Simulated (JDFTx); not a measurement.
HfB:

```
Hf B
1.0
     0.00000    2.31000    2.31000
     2.31000    0.00000    2.31000
     2.31000    2.31000    0.00000
Hf B
1 1
Cartesian
  2.3100 2.3100 2.3100
  0.0000 0.0000 0.0000
```

Base run:

* Program: JDFTx 1.7.0 (patched build)
* Functional: PBE
* Potentials or basis: PseudoDojo-FR-PBE-0.4-standard with smoothed tails
* Cutoff: 1034 eV
* Density cutoff: 8272 eV
* k mesh: 10 × 10 × 10
* Occupations: fermi-dirac, width 0.05 eV
* Spin: spin-orbit coupling, no magnetisation

Its results: band gap on the k mesh none (metal or under the smearing width); pressure 30.0 GPa.

Question: The run is repeated on the same cell with these changes: potentials or basis from PseudoDojo-FR-PBE-0.4-standard with smoothed tails to PseudoDojo-SR-PBE-0.4.1-standard with smoothed tails; spin from spin-orbit coupling, no magnetisation to no spin polarisation. What comes out?

Answer: Band gap on the k mesh none (metal or under the smearing width); pressure 30.7 GPa.

Caveats: the pressure on the cell as given is tens of GPa; the empty levels aren't tightly converged (some runs).

Wall times with 2 atoms in the input: PBE single point, 32 s; PBE single point with spin-orbit coupling, 89 s. They ran on one thread of Intel Xeon 6975P-C (Granite Rapids). Launch command: `jdftx -c 1 -i HfB.in -o HfB.out`. Each time covers all that its run computed. The hosts were shared with other jobs.
